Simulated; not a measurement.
# Al₂O₃: a line through a two-coordinate scan

Aim: follow the energy of Al₂O₃ (R3m, No. 160; 5 atoms in the cell) along one coordinate, amplitude of mode 5 (231 cm⁻¹), with the other held at amplitude of mode 4 (231 cm⁻¹) = −0.115 Å.

Program: an electronic-structure code. Level of theory: DFT LDA, scalar-relativistic, plane waves, PAW. These are calculated values, not measurements.

### 1 The structure to begin with

Symmetry: R3m, No. 160, trigonal system. Conventional cell: a = 2.988 Å, b = 2.988 Å, c = 17.153 Å, α = 90.00°, β = 90.00°, γ = 120.00°. Al (site symmetry 3m) is surrounded by 6 O at 1.95 to 1.97 Å. Around Al (site symmetry 3m) lie 5 O at 1.73 to 1.94 Å. O (site symmetry 3m) has 3 Al at 1.73 Å as nearest neighbours. Around O (site symmetry 3m) lie 4 Al at 1.91 to 1.97 Å. O (site symmetry 3m) has 4 Al at 1.94 to 1.95 Å as nearest neighbours.

Structure file:

```cif
data_structure
_symmetry_space_group_name_H-M 'P 1'
_symmetry_Int_Tables_number 1
_cell_length_a 5.9723
_cell_length_b 5.9723
_cell_length_c 5.9723
_cell_angle_alpha 28.976
_cell_angle_beta 28.976
_cell_angle_gamma 28.976
_cell_volume 44.22
loop_
_atom_site_label
_atom_site_type_symbol
_atom_site_fract_x
_atom_site_fract_y
_atom_site_fract_z
_atom_site_occupancy
Al1 Al 0.80702 0.80702 0.80702 1
Al2 Al 0.30666 0.30666 0.30666 1
O1 O 0.97186 0.97186 0.97186 1
O2 O 0.41790 0.41790 0.41790 1
O3 O 0.19357 0.19357 0.19357 1
```

It goes back to an entry of the Materials Project, which need not be the stable form.

It is the result of an earlier relaxation at this level (volume 8.84 Å³/atom; gap on the mesh: 4.36 eV).

### 2 What is varied

The energy is mapped over two normal modes frozen in (zone-centre modes of the cell shown).

- amplitude of mode 4 (231 cm⁻¹), largest displacement: 7 values from −0.173 to 0.173 Å
- amplitude of mode 5 (231 cm⁻¹), largest displacement: 7 values from −0.173 to 0.173 Å

Nothing else is relaxed (the cell and all other modes fixed). Energies count from the relaxed high-symmetry cell. Points are written as (first, second).

The modes come from a phonon run on the reference cell, made beforehand.

Displacement patterns for an amplitude of 1 (Å):

| atom | x1 | y1 | z1 | x2 | y2 | z2 |
| --- | --- | --- | --- | --- | --- | --- |
| Al1 | -0.500 | 0.866 | 0.000 | 0.866 | 0.500 | 0.000 |
| Al2 | 0.451 | -0.781 | 0.000 | -0.781 | -0.451 | 0.000 |
| O3 | 0.423 | -0.733 | 0.000 | -0.733 | -0.423 | 0.000 |
| O4 | -0.141 | 0.244 | 0.000 | 0.244 | 0.141 | 0.000 |
| O5 | -0.199 | 0.345 | 0.000 | 0.345 | 0.199 | 0.000 |

### 3 Point (−0.115 Å, −0.173 Å)

Input file input.yaml:

```yaml
crystal:
  lattice:
    - [1.4941662792, 0.8626573035, 5.717701094]
    - [-1.4941662792, 0.8626573035, 5.717701094]
    - [0.0, -1.725314607, 5.717701094]
  atoms:
    - { symbol: Al, position: [0.7401698391, 0.8018580167, 0.8790247963] }
    - { symbol: Al, position: [0.3669234474, 0.3113092988, 0.2417406244] }
    - { symbol: O, position: [1.028425124, 0.9762229471, 0.9109223654] }
    - { symbol: O, position: [0.3990367063, 0.4164404992, 0.4382111967] }
    - { symbol: O, position: [0.1669621247, 0.1915169529, 0.2222330008] }
basis:
  ecutwfc: 520.0
kpoints:
  mp_grid: { grid: [9, 9, 9] }
hamiltonian:
  xc: lda
scf:
  occupations: { method: gaussian, width: 0.05 }
output:
  forces: true
  stress: true
  eigenvalues: true
```

Run with:

```console
$ dft run input.yaml --threads 1 --pin off --max-ram 2048MiB --backend cpu --events-out ev --progress --plain --runs-dir out
```

The program printed, cut to the lines that bear on the results:

```text
Warning: RAYON_NUM_THREADS=1 ignored (pool sized by the plan → 1); use --threads N
[...]
Pseudopotentials: kind: paw
Pseudopotential: Al, paw, valence charge 3, recommended cutoff 420 eV (normal), Al.paw
Pseudopotential: O, paw, valence charge 6, recommended cutoff 420 eV (normal), O.paw
Functional definition: SPW92
[...]
Crystal: 5 atoms, lattice volume = 44.219 Å³
Basis set: ecut = 520 eV, 1221 PW (Γ), FFT grids on a1−a3, a2−a3, a3
Bands: 17, of which v1, the nominal top of the filled ones, is band 12 counted from 1 (11 counted from 0)
Symmetry: 1 space group operations
Space group: P1 (ITA 1), of the structure as read, at distance tolerance 3.5e-5 Å
k-points: 365 of 729 (time reversal used)
[...]
SCF iter   1: F=—  HF=-2699.129027 eV  |F-HF|=—  |Δ(HF+E_count)|=         —  Δρ=1.52e-2  dr2=9.10e-2  ethr=1.77e-3  ⟨swp⟩=5.8  Hψ=35783  notcnv=0
[...]
SCF iter   6: F=-2699.101155 eV  HF=-2699.101155 eV  |F-HF|=4.27e-9  |Δ(HF+E_count)|=   4.99e-9  Δρ=4.53e-6  dr2=5.68e-9  ethr=2.11e-10  ⟨swp⟩=2.1  Hψ=21296  notcnv=0
[...]
SCF converged after 6 iterations
Free energy (F): -2699.101155 eV
[...]
E sigma→0 (E₀):  -2699.101155 eV
Fermi energy:    9.901293 eV
[...]
--- Forces (eV/Å), atoms counted from 1 ---
  atom   1  Al     0.47440234     1.04747536     0.01811095
  atom   2  Al    -0.45761895    -0.86157566     0.04392223
  atom   3  O     -0.06271196    -0.60251425     0.03127263
  atom   4  O      0.14872871     0.05952725    -0.16678015
  atom   5  O     -0.10279965     0.35707874     0.07346104
[...]
--- Stress (GPa, compression-positive) ---
       -2.851521      -1.873497      -1.711988
       -1.873497       4.481688       0.032797
       -1.711988       0.032796       3.149488
  P = ⅓ Tr σ = 1.5932 GPa (15.932 kbar)
--- Band table (eV; the first three rows and the last of 365) ---
  k-point 0: bands = ["-11.9932", "-10.1284", "-8.9661", "2.6658", "3.1574", "3.7712", "3.8263", "5.6818", "5.7683", "6.7244", "6.7609", "7.8082", "11.9944", "15.2780", "15.4921", "19.8670"]
[...]
```

It took 14 s on 1 thread of Intel Xeon 6975P-C (Granite Rapids), shared host; peak memory 0.68 GiB.

That is 275 meV from the zero.

### 4 Changing settings: mp_grid.shift [0.5, 0.5, 0.5], mixing.algorithm msr1, mixing.beta 0.2, mixing.ndim 8, dr2_threshold 1.0e-05

input.yaml, as its differences from that of step 3:

```diff
@@ -14,3 +14,3 @@
 kpoints:
-  mp_grid: { grid: [9, 9, 9] }
+  mp_grid: { grid: [9, 9, 9], shift: [0.5, 0.5, 0.5] }
 hamiltonian:
@@ -19,5 +19,7 @@
   occupations: { method: gaussian, width: 0.05 }
+  mixing: { algorithm: msr1, beta: 0.2, ndim: 8 }
+  convergence: { dr2_threshold: 1.0e-05 }
 output:
   forces: true
+  eigenvalues: true
   stress: true
-  eigenvalues: true
```

Run with:

```console
$ dft run input.yaml --threads 1 --pin off --max-ram 2048MiB --backend cpu --events-out ev --progress --plain --runs-dir out
```

The program printed, cut to the lines that bear on the results:

```text
Warning: scf.convergence.dr2_threshold = 1e-5 eV is looser than this run's default, which is 1e-7 eV or tighter. The error in the forces grows as the threshold's square root, so leave the key out unless less accurate forces are enough
Warning: output.stress: scf.convergence.dr2_threshold = 1e-5 eV is looser than the 5e-10 eV advised for a printed stress (1e-10 eV for each atom of the cell: 5). What an SCF threshold leaves in a stress goes as its square root, and in the free energy as the threshold itself, and one [...]
Warning: RAYON_NUM_THREADS=1 ignored (pool sized by the plan → 1); use --threads N
[...]
[... 4 set-up lines as earlier in the session ...]
[...]
Crystal: 5 atoms, lattice volume = 44.219 Å³
Basis set: ecut = 520 eV, 1221 PW (Γ), FFT grids on a1−a3, a2−a3, a3
Bands: 17, of which v1, the nominal top of the filled ones, is band 12 counted from 1 (11 counted from 0)
[... 2 set-up lines as earlier in the session ...]
k-points: 365 of 729 (time reversal used)
[...]
SCF iter   1: F=—  HF=-2699.129030 eV  |F-HF|=—  |Δ(HF+E_count)|=         —  Δρ=1.52e-2  dr2=9.10e-2  ethr=1.77e-3  ⟨swp⟩=5.8  Hψ=35885  notcnv=0
[...]
SCF iter   6: F=-2699.101155 eV  HF=-2699.101155 eV  |F-HF|=9.10e-8  |Δ(HF+E_count)|=   3.77e-6  Δρ=5.27e-5  dr2=5.26e-7  ethr=4.17e-8  ⟨swp⟩=6.0  Hψ=26759  notcnv=0
[...]
SCF converged after 6 iterations
Free energy (F): -2699.101155 eV
[...]
E sigma→0 (E₀):  -2699.101155 eV
Fermi energy:    9.900011 eV
[...]
--- Forces (eV/Å), atoms counted from 1 ---
  atom   1  Al     0.47436627     1.04742208     0.01804988
  atom   2  Al    -0.45757473    -0.86143847     0.04400442
  atom   3  O     -0.06277949    -0.60276014     0.03122094
  atom   4  O      0.14873604     0.05958380    -0.16683578
  atom   5  O     -0.10273902     0.35716400     0.07353800
[...]
--- Stress (GPa, compression-positive) ---
       -2.850275      -1.873771      -1.711863
       -1.873771       4.484154       0.032891
       -1.711861       0.032889       3.150388
  P = ⅓ Tr σ = 1.5948 GPa (15.948 kbar)
--- Band table (eV; the first three rows and the last of 365) ---
  k-point 0: bands = ["-11.9871", "-10.1547", "-8.9434", "2.5586", "3.2767", "3.7710", "3.8295", "5.6820", "5.7720", "6.7246", "6.7576", "7.7719", "12.0282", "15.2565", "15.4848", "19.8654"]
[...]
```

Run time: 16 s. Hardware: 1 thread of Intel Xeon 6975P-C (Granite Rapids), shared host; peak memory 0.66 GiB.

| run | ending | energy change | pressure (GPa) | gap (eV) | force (eV/Å) | cycles | time |
| --- | --- | --- | --- | --- | --- | --- | --- |
| step 3 | converged | 0 | 1.6 | 4.19 | 1.15 | 6 | 14 s |
| variant | converged | 0.0 meV/atom | 1.6 | 4.26 | 1.15 | 6 | 16 s |

Changing the k-point mesh, mixing and convergence setting moves the energy by 0.0 meV/atom, and the gap on the mesh goes from 4.19 to 4.26 eV. Sampling errors of the energy have no fixed sign. A gap read on a mesh depends on which points the mesh holds, and a coarse mesh shifts the density too.

### 5 The run at (−0.115 Å, −0.115 Å)

Input file input.yaml:

```yaml
crystal:
  lattice:
    - [1.4941662792, 0.8626573035, 5.717701094]
    - [-1.4941662792, 0.8626573035, 5.717701094]
    - [0.0, -1.725314607, 5.717701094]
  atoms:
    - { symbol: Al, position: [0.7624652897, 0.7907102914, 0.867877071] }
    - { symbol: Al, position: [0.3468232831, 0.321359381, 0.2517907065] }
    - { symbol: O, position: [1.0095581206, 0.9856564488, 0.9203558672] }
    - { symbol: O, position: [0.405326816, 0.4132954444, 0.4350661419] }
    - { symbol: O, position: [0.1758367743, 0.1870796281, 0.217795676] }
basis:
  ecutwfc: 520.0
kpoints:
  mp_grid: { grid: [9, 9, 9] }
hamiltonian:
  xc: lda
scf:
  occupations: { method: gaussian, width: 0.05 }
output:
  forces: true
  stress: true
  eigenvalues: true
  write_density: true
  write_potential: true
  elf: true
  volumetric_format: npy
```

Run with:

```console
$ dft run input.yaml --threads 1 --pin off --max-ram 2048MiB --backend cpu --events-out ev --progress --plain --runs-dir out
```

The program printed:

```text
Warning: RAYON_NUM_THREADS=1 ignored (pool sized by the plan → 1); use --threads N
basis.fft_grid_basis auto: the FFT boxes are laid along the combinations [[1, -1, 0], [0, 1, 0], [0, -1, 1]] of the cell's own vectors, 2.988, 5.972 and 2.988 Å long. The dense box has 24×45×24 points. Along the cell's own vectors, as sized, it would have 45×45×45, 3.52 times as many. basis.fft_grid_basis: typed keeps the cell's own vectors: state it where this run's energies or levels are differenced outside the engine with another run's, or held beside a run that keeps those vectors. Those combinations have planes normal to reciprocal vector 3, as the cell's own vectors have. Each planar average written beside output.write_density, output.write_potential has a row for each plane of the box: 24. The volumetric files lie along those combinations, not along the cell's own vectors: a cube or XSF file states them, and fields.json those of NumPy files.
Engine: dft, x86_64-unknown-linux-gnu
[... 4 set-up lines as earlier in the session ...]
  exchange = slater_x
  correlation = pw_c
Crystal: 5 atoms, lattice volume = 44.219 Å³
Basis set: ecut = 520 eV, 1221 PW (Γ), FFT grids on a1−a2, a2, −a2+a3
Bands: 17, of which v1, the nominal top of the filled ones, is band 12 counted from 1 (11 counted from 0)
[... 2 set-up lines as earlier in the session ...]
k-points: 365 of 729 (time reversal used)
Non-local potential: Al, projectors of the file, l = 0: 2, l = 1: 2, l = 2: 1
Non-local potential: O, projectors of the file, l = 0: 2, l = 1: 2, l = 2: 1
PAW form: soft (Blöchl's): semilocal exchange-correlation on the pseudo side does not see the compensation charge
PAW frozen core: Al, regenerated for the run's functional, and the local potential with it (the file was generated under x = pbe(κ = 0.804, μ = 0.2195149727645171), c = pbe(β = 0.06672455060314922))
PAW frozen core: O, regenerated for the run's functional, and the local potential with it (the file was generated under x = pbe(κ = 0.804, μ = 0.2195149727645171), c = pbe(β = 0.06672455060314922))
PAW one-centre angular grid: Al, 110 points (default); XC on 64 Gauss nodes
PAW one-centre angular grid: O, 110 points (default); XC on 64 Gauss nodes
Initial density: superposition of atomic densities (neutral atoms: chi_scale 0, normalization atom), corrected by the library's trained network
Initial wavefunctions: pseudopotential atomic-orbital guess
Functional: x = slater, c = lda
SCF iter   1: F=—  HF=-2699.230274 eV  |F-HF|=—  |Δ(HF+E_count)|=         —  Δρ=1.51e-2  dr2=9.05e-2  ethr=1.77e-3  ⟨swp⟩=5.8  Hψ=35925  notcnv=0
preconditioner: auto → none  [insulator: Δε(μ)=4.091 eV  Ē_g=16.507 eV  σ=0.050 eV  W_gap=1.00  n_scr=10 (ndim 8)  ℏωp=27.4 eV  f_vac=0.000  D(μ)=0.00/eV (n_scr^D=0)  ε∞_Penn≈3.7]
SCF iter   2: F=—  HF=-2699.203725 eV  |F-HF|=—  |Δ(HF+E_count)|=   2.65e-2  Δρ=3.32e-3  dr2=2.94e-3  ethr=3.77e-4  ⟨swp⟩=3.0  Hψ=14142  notcnv=0  defer=364
SCF iter   3: F=—  HF=-2699.202666 eV  |F-HF|=—  |Δ(HF+E_count)|=   1.06e-3  Δρ=1.19e-3  dr2=2.85e-4  ethr=1.22e-5  ⟨swp⟩=2.0  Hψ=9133  notcnv=0  defer=365
SCF iter   4: F=—  HF=-2699.202546 eV  |F-HF|=—  |Δ(HF+E_count)|=   1.20e-4  Δρ=6.85e-5  dr2=1.82e-6  ethr=1.19e-6  ⟨swp⟩=2.0  Hψ=9198  notcnv=0  defer=365
SCF iter   5: F=—  HF=-2699.202546 eV  |F-HF|=—  |Δ(HF+E_count)|=   3.55e-7  Δρ=1.64e-5  dr2=5.30e-8  ethr=7.57e-9  ⟨swp⟩=2.0  Hψ=8830  notcnv=0  defer=365
SCF iter   6: F=-2699.202546 eV  HF=-2699.202546 eV  |F-HF|=4.40e-9  |Δ(HF+E_count)|=   6.27e-9  Δρ=4.83e-6  dr2=6.00e-9  ethr=2.21e-10  ⟨swp⟩=9.2  Hψ=44248  notcnv=0
SCF 1 converged in 6 iterations: F = -2699.202546 eV  dr2 = 6.00e-9
SCF converged after 6 iterations
Free energy (F): -2699.202546 eV
Harris-Foulkes:  -2699.202546 eV  (|F-HF|=4.40e-9)
Internal energy: -2699.202546 eV  (E = F + TS)
E sigma→0 (E₀):  -2699.202546 eV
Fermi energy:    9.909111 eV
--- Per-component energies (eV) ---
  E_band       = 17.256931
  E_kinetic    = 587.418066
  E_local      = -1026.305958  (includes V_loc(G=0)·N_el)
  E_nonlocal   = 170.859260
  E_hartree    = 375.944743
  E_xc         = -301.438523
  E_vxc        = -345.169778  (∫ρ·V_xc dr)
  E_paw        = -1330.743357  (= ΣΔE_a)
  E_vpaw       = -121.436207  (= ΣTr[D̂ρ^β])
  E_aug_tail   = 0.002392  (compensation charges beyond the density's cutoff)
  E_ewald      = -1175.341367
  E_core_change = 0.402198  (= ΣΔE_core)
  E_smearing   = -0.000000  (= −TS)
  E_closure    = 0.000000  (closes the sum)
  Σ components = -2699.202546   (vs F -2699.202546, Δ=0.00e0)
--- Forces (eV/Å), atoms counted from 1 ---
  atom   1  Al     0.21600703     0.87271534     0.02982832
  atom   2  Al    -0.20889504    -0.73118766     0.02331154
  atom   3  O     -0.04255579    -0.52092103     0.02146791
  atom   4  O      0.06503503     0.06192673    -0.10905452
  atom   5  O     -0.02959241     0.31746128     0.03443693
  max |Σ_I F_I| component: 9.81e-6 eV/Å
--- Stress (GPa, compression-positive) ---
       -2.635609      -0.862414      -0.708984
       -0.862414       3.645714       0.013592
       -0.708984       0.013591       2.006249
  P = ⅓ Tr σ = 1.0055 GPa (10.055 kbar)
--- Band table (eV; the first three rows and the last of 365) ---
  k-point 0: bands = ["-11.9896", "-10.1341", "-8.9737", "2.6419", "3.1681", "3.7814", "3.8240", "5.6916", "5.7635", "6.6966", "6.7305", "7.7850", "12.0332", "15.3067", "15.5172", "19.9328", "20.2295"]
  k-point 1: bands = ["-11.8520", "-10.0651", "-8.9159", "2.2623", "3.0421", "3.6968", "3.9089", "5.5314", "5.5656", "6.2783", "6.7026", "7.5889", "12.6689", "15.6485", "15.8823", "19.4722", "20.4465"]
  k-point 2: bands = ["-11.4707", "-9.8793", "-8.7906", "1.4888", "2.6197", "3.4985", "3.8331", "4.7997", "5.2357", "6.0001", "6.6757", "7.1362", "13.7720", "15.8891", "16.8788", "18.8914", "19.9334"]
  k-point 364: bands = ["-10.6292", "-9.3242", "-8.7736", "0.2172", "1.9102", "2.5910", "3.1976", "4.2014", "4.7900", "5.6007", "6.5523", "6.9577", "14.6888", "15.7139", "17.1922", "18.7481", "19.9219"]
```

Wall time 22 s (1 thread of Intel Xeon 6975P-C (Granite Rapids), shared host); peak memory 0.67 GiB.

Density in a lattice plane of the grid's cell (edges 2.99 and 2.99 Å, at 0.916 of the third edge), which holds Al and O.

Ten even steps from '0' (0.06 e/Å³) to '9' (7.34 e/Å³):
```
997542100000000001124689
998753110000000000113578
888753210000000000012357
677653210000000000001234
345443210000000000000112
223322110000000000000011
111111110000000000000000
000111000000000000000000
000000000000000000000000
000000000000000000000000
000000000000000000000000
000000000000000000000000
000000000000000000000000
000000000000000000000000
000000000000000000000000
100000000000000000111111
211000000000000001112222
332110000000000001123444
653211000000000001234566
876421100000000001234688
```
Columns run along the first of these edges and rows up along the second, over one cell in 24 and 20 even steps from the bottom left corner. Atoms in the plane (fractional): Al at (0.35, 0.25), O at (0.01, 0.92).

ELF in the same plane.

Values, 12 rows by 12 columns:
```
0.27 0.48 0.76 0.81 0.72 0.33 0.10 0.24 0.64 0.80 0.79 0.56
0.55 0.54 0.72 0.80 0.74 0.48 0.17 0.13 0.39 0.68 0.78 0.73
0.79 0.77 0.80 0.81 0.74 0.53 0.23 0.09 0.16 0.44 0.68 0.79
0.81 0.85 0.85 0.83 0.74 0.53 0.25 0.08 0.06 0.18 0.44 0.69
0.62 0.74 0.78 0.77 0.68 0.45 0.20 0.08 0.05 0.07 0.17 0.38
0.24 0.36 0.41 0.42 0.38 0.25 0.13 0.08 0.08 0.08 0.09 0.13
0.08 0.06 0.05 0.05 0.05 0.05 0.06 0.12 0.19 0.22 0.20 0.15
0.29 0.07 0.01 0.02 0.02 0.01 0.04 0.22 0.43 0.50 0.51 0.45
0.68 0.44 0.12 0.02 0.02 0.02 0.04 0.34 0.67 0.71 0.72 0.72
0.81 0.76 0.49 0.11 0.02 0.02 0.03 0.37 0.78 0.81 0.80 0.80
0.76 0.83 0.79 0.50 0.08 0.01 0.04 0.38 0.80 0.84 0.80 0.73
0.47 0.72 0.83 0.80 0.50 0.08 0.05 0.36 0.77 0.84 0.76 0.54
```
Columns run along the first of these edges and rows up along the second, over one cell in 12 and 12 even steps from the bottom left corner. Atoms in the plane (fractional): Al at (0.35, 0.25), O at (0.01, 0.92).

Both are smooth fields of the valence electrons: close to the nuclei they are not physical.

Outside the cores ELF peaks at 0.87 on the O–Al line, 0.7 Å from O; 0.86 in the shell around O, 0.7 Å from O.

Energy on the map's scale: 173 meV.

### 6 Grid point (−0.115 Å, −0.058 Å)

Input file input.yaml:

```yaml
crystal:
  lattice:
    - [1.4941662792, 0.8626573035, 5.717701094]
    - [-1.4941662792, 0.8626573035, 5.717701094]
    - [0.0, -1.725314607, 5.717701094]
  atoms:
    - { symbol: Al, position: [0.7847221001, 0.7795818862, 0.8567486658] }
    - { symbol: Al, position: [0.3267579545, 0.3313920453, 0.2618233708] }
    - { symbol: O, position: [0.9907238156, 0.9950736013, 0.9297730196] }
    - { symbol: O, position: [0.4116060244, 0.4101558402, 0.4319265377] }
    - { symbol: O, position: [0.1846960432, 0.1826499937, 0.2133660415] }
basis:
  ecutwfc: 520.0
kpoints:
  mp_grid: { grid: [9, 9, 9] }
hamiltonian:
  xc: lda
scf:
  occupations: { method: gaussian, width: 0.05 }
output:
  forces: true
  stress: true
  eigenvalues: true
```

Run with:

```console
$ dft run input.yaml --threads 1 --pin off --max-ram 2048MiB --backend cpu --events-out ev --progress --plain --runs-dir out
```

The program printed, cut to the lines that bear on the results:

```text
Warning: RAYON_NUM_THREADS=1 ignored (pool sized by the plan → 1); use --threads N
[...]
[... 4 set-up lines as earlier in the session ...]
[...]
Crystal: 5 atoms, lattice volume = 44.219 Å³
Basis set: ecut = 520 eV, 1221 PW (Γ), FFT grids on a1−a3, a2−a3, a3
Bands: 17, of which v1, the nominal top of the filled ones, is band 12 counted from 1 (11 counted from 0)
[... 2 set-up lines as earlier in the session ...]
k-points: 365 of 729 (time reversal used)
[...]
SCF iter   1: F=—  HF=-2699.294687 eV  |F-HF|=—  |Δ(HF+E_count)|=         —  Δρ=1.51e-2  dr2=9.04e-2  ethr=1.77e-3  ⟨swp⟩=5.8  Hψ=35908  notcnv=0
[...]
SCF iter   6: F=-2699.267005 eV  HF=-2699.267005 eV  |F-HF|=4.78e-9  |Δ(HF+E_count)|=   7.09e-9  Δρ=5.13e-6  dr2=6.59e-9  ethr=2.33e-10  ⟨swp⟩=2.1  Hψ=21194  notcnv=0
[...]
SCF converged after 6 iterations
Free energy (F): -2699.267005 eV
[...]
E sigma→0 (E₀):  -2699.267005 eV
Fermi energy:    9.913264 eV
[...]
--- Forces (eV/Å), atoms counted from 1 ---
  atom   1  Al    -0.03934657     0.70428987     0.02110683
  atom   2  Al     0.03781740    -0.60053892     0.01383293
  atom   3  O      0.01015553    -0.41785108     0.01447593
  atom   4  O     -0.01108622     0.06333097    -0.06968874
  atom   5  O      0.00246005     0.25076689     0.02026445
[...]
--- Stress (GPa, compression-positive) ---
       -2.262490       0.156837       0.114284
        0.156837       2.899304      -0.094967
        0.114284      -0.094968       1.254503
  P = ⅓ Tr σ = 0.6304 GPa (6.304 kbar)
--- Band table (eV; the first three rows and the last of 365) ---
  k-point 0: bands = ["-11.9872", "-10.1380", "-8.9783", "2.6283", "3.1751", "3.7885", "3.8195", "5.7009", "5.7573", "6.6811", "6.7101", "7.7686", "12.0579", "15.3244", "15.5336", "19.9687"]
[...]
```

Wall time 15 s (1 thread of Intel Xeon 6975P-C (Granite Rapids), shared host); peak memory 0.69 GiB.

That is 109 meV from the zero.

(Continued in part 2 of 2.)
